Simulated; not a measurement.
Runs of the program on HfB. Symmetry: Fm-3m, No. 225, cubic system. Conventional cell: a = 4.620 Å, b = 4.620 Å, c = 4.620 Å, α = 90.00°, β = 90.00°, γ = 90.00°. Around Hf (site symmetry m-3m) lie 6 B at 2.31 Å. B (site symmetry m-3m) has 6 Hf at 2.31 Å as nearest neighbours.

```csv
level,gap on the mesh (eV),pressure (GPa),relaxed volume (Å³/atom)
BLYP,none,0.0,14.59
BLYP+D4,none,0.0,(b)
PBEsol,none,0.0,13.72
LDA,none,0.0,(a)
BLYP+D3(BJ),none,0.0,13.75
```

Alike in all rows: task relaxation of cell and atoms; potentials or basis built-in PAW; no spin polarisation; cell relaxed; k mesh 10 × 10 × 10; cutoff (eV) 420; smearing fermi-dirac 0.05 eV.

**Question.** Fill in the values left out.

**Answer.** (a) 13.38; (b) 14.00.

Caveats: the plane-wave basis is chosen anew once the cell has moved, so the energies of steps on either side of that aren't comparable; the PAW data sets come from PBE, with cores solved anew for the run's functional, which leaves a small shift of forces and pressure; pairwise dispersion overbinds metals, which lowers pressure and volume (some runs); the volume moved by over 15 % (some runs).

A k mesh can miss the band edges, and the runs leave out spin-orbit coupling on Hf.

A gap of «none» marks a metal or a gap under the smearing width.

Runs at the PBE level aren't shown here.

Wall-clock times with 2 atoms in the input: LDA cell relaxation, 5.2 s; PBEsol cell relaxation, 7.2 s; BLYP+D3(BJ) cell relaxation, 7.4 s; BLYP cell relaxation, 8.1 s; BLYP+D4 cell relaxation, 8.1 s. They ran on 2 threads of Arm Neoverse V1. This isn't a like-for-like benchmark. The hosts were shared with other jobs. The program was a development build.
